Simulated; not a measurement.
# LiHF2: varying the input

The task: vary one input for LiHF2 at random, run each variation, and where one fails, undo its changes one group at a time.

Program: an electronic-structure code. Level of theory: DFT PBE, scalar-relativistic, plane waves, PAW for the reference; the trials change it, as their inputs show. These are calculated values, not measurements.

4 further runs of the same task are left out: 4 set aside as unsound or not needed.

## 1. The system as given

Symmetry: R-3m, No. 166, trigonal system. The conventional cell has a = 2.934 Å, b = 2.934 Å, c = 13.100 Å, α = 90.00°, β = 90.00°, γ = 120.00°. Li (site symmetry -3m) has 6 F at 1.99 Å as nearest neighbours. H (site symmetry -3m) has 2 F at 1.14 Å as nearest neighbours. F (site symmetry 3m) has 1 H at 1.14 Å as nearest neighbours.

As a file:

```
Li H F
1.0
     1.46698    0.84696    4.36669
    -1.46698    0.84696    4.36669
     0.00000   -1.69393    4.36669
Li H F
1 1 2
Cartesian
  0.0000 0.0000 0.0000
  0.0000 0.0000 6.5500
  0.0000 0.0000 5.4143
  0.0000 0.0000 7.6858
```

Source of the structure: the Materials Project (structure only). It is taken as it stands there.

## 2. The reference input

Input file input.yaml:

```yaml
crystal:
  lattice:
    - [1.4669835874, 0.8469633691, 4.3666887241]
    - [-1.4669835874, 0.8469633691, 4.3666887241]
    - [0.0, -1.6939267382, 4.3666887241]
  atoms:
    - { symbol: Li, position: [0.0, 0.0, 0.0] }
    - { symbol: H, position: [0.5, 0.5, 0.5] }
    - { symbol: F, position: [0.41330188, 0.41330188, 0.41330188] }
    - { symbol: F, position: [0.58669812, 0.58669812, 0.58669812] }
basis:
  ecutwfc: 420
kpoints:
  mp_grid: { grid: [6, 6, 6] }
hamiltonian:
  xc: pbe
scf:
  occupations: { method: gaussian, width: 0.1 }
output:
  forces: true
  stress: true
  eigenvalues: true
```

Its results, from an earlier run: -460.2447 eV/atom at zero smearing, pressure 4.69 GPa, largest force 0.053 eV/Å, gap on the mesh 8.46 eV, in 6 SCF cycles and 4.8 s.

The inputs are trials, many of them unsound on purpose. Their numbers show the effect of the settings and aren't properties of the material. Energies are extrapolated to zero smearing. Many trials also carry a cap on SCF cycles, which stays when other changes are undone.

## 3. Trial 1

input.yaml, as its differences from that of step 2:

```diff
@@ -16,4 +16,6 @@
   xc: pbe
+  pseudopotentials: { kind: paw, accuracy: perfect }
 scf:
-  occupations: { method: gaussian, width: 0.1 }
+  occupations: { method: fermi_dirac, width: 0.022 }
+  max_iter: 89
 output:
```

The run is started by

```sh
$ dft run input.yaml --threads 1 --pin off --max-ram 1331MiB --backend cpu --events-out ev --progress --plain --runs-dir out
```

Log:

```text
Error: YAML parse error: error: line 17 column 44: unknown variant `perfect`, expected one of standard, stringent, lanthanide_3plus
  --> <input>:17:44
   |
15 | hamiltonian:
16 |   xc: pbe
17 |   pseudopotentials: { kind: paw, accuracy: perfect }
   |                                            ^ unknown variant `perfect`, expected one of standard, stringent, lanthanide_3plus
18 | scf:
19 |   occupations: { method: fermi_dirac, width: 0.022 }
   |
```

Wall time 0.06 s (1 thread, shared host); peak memory 0.05 GiB.

The program refuses the input.

## 4. Trial 1, with the potentials set back

input.yaml, as its differences from that of step 3:

```diff
@@ -16,3 +16,2 @@
   xc: pbe
-  pseudopotentials: { kind: paw, accuracy: perfect }
 scf:
```

The run is started by

```sh
$ dft run input.yaml --threads 1 --pin off --max-ram 1331MiB --backend cpu --events-out ev --progress --plain --runs-dir out
```

Log, shortened:

```text
[...]
SCF converged after 6 iterations
Free energy (F): -1840.978940 eV
[...]
E sigma→0 (E₀):  -1840.978940 eV
Fermi energy:    3.487854 eV
[...]
--- Forces (eV/Å), atoms counted from 1 ---
  atom   1  Li     0.00000000    -0.00000000     0.00000000
  atom   2  H     -0.00000000    -0.00000000    -0.00000000
  atom   3  F     -0.00000000     0.00000000    -0.05303133
  atom   4  F     -0.00000000    -0.00000000     0.05303133
[...]
--- Stress (GPa, compression-positive) ---
        4.320129       0.000000       0.000000
        0.000000       4.320129      -0.000000
        0.000000      -0.000000       5.443491
  P = ⅓ Tr σ = 4.6946 GPa (46.946 kbar)
--- Band table (eV; the first three rows and the last of 32) ---
  k-point 0: bands = ["-41.2451", "-21.8828", "-20.4104", "-6.5386", "-1.1627", "-1.1627", "-1.0343", "-0.9626", "-0.9626", "7.6968", "12.4693", "16.4924", "17.8594"]
[...]
```

Wall time 4 s (1 thread of an x86-64 CPU, shared host); peak memory 0.29 GiB.

The run converges in 6 SCF iterations on 32 irreducible k-points: the reference's energy to 0.01 meV per atom, pressure 4.69 GPa, largest force 0.053 eV/Å, gap between the k-points 8.46 eV.

## 5. Trial 2

input.yaml, as its differences from that of step 2:

```diff
@@ -11,3 +11,3 @@
 basis:
-  ecutwfc: 420
+  ecutwfc: 450
 kpoints:
@@ -16,2 +16,3 @@
   xc: pbe
+  hubbard: { sites: [{ species: F, l: p, u_eff: 3.0 }] }
 scf:
```

The run is started by

```sh
$ dft run input.yaml --threads 1 --pin off --max-ram 1331MiB --backend cpu --events-out ev --progress --plain --runs-dir out
```

Log, shortened:

```text
[...]
SCF converged after 7 iterations
Free energy (F): -1840.223302 eV
[...]
E sigma→0 (E₀):  -1840.223302 eV
Fermi energy:    2.855250 eV
[...]
--- Forces (eV/Å), atoms counted from 1 ---
  atom   1  Li     0.00000000    -0.00000000     0.00000000
  atom   2  H     -0.00000000     0.00000000     0.00000000
  atom   3  F      0.00000000    -0.00000000     0.18738381
  atom   4  F     -0.00000000     0.00000000    -0.18738381
[...]
--- Stress (GPa, compression-positive) ---
        3.964832       0.000000      -0.000000
        0.000000       3.964832      -0.000000
       -0.000000      -0.000000       2.895324
  P = ⅓ Tr σ = 3.6083 GPa (36.083 kbar)
--- Band table (eV; the first three rows and the last of 32) ---
  k-point 0: bands = ["-41.2567", "-21.7328", "-20.2229", "-7.3301", "-2.4260", "-2.4260", "-2.2217", "-2.2217", "-2.0161", "7.7264", "12.5192", "16.5048", "17.7162"]
[...]
Occupation matrices written to <dir>
```

Wall time 7.4 s (1 thread of an x86-64 CPU, shared host); peak memory 0.3 GiB.

The run converges in 7 SCF iterations on 32 irreducible k-points: pressure 3.61 GPa, largest force 0.187 eV/Å, gap between the k-points 9.74 eV. Under a U the state reached may not be the lowest.

(Continued in part 2 of 3.)
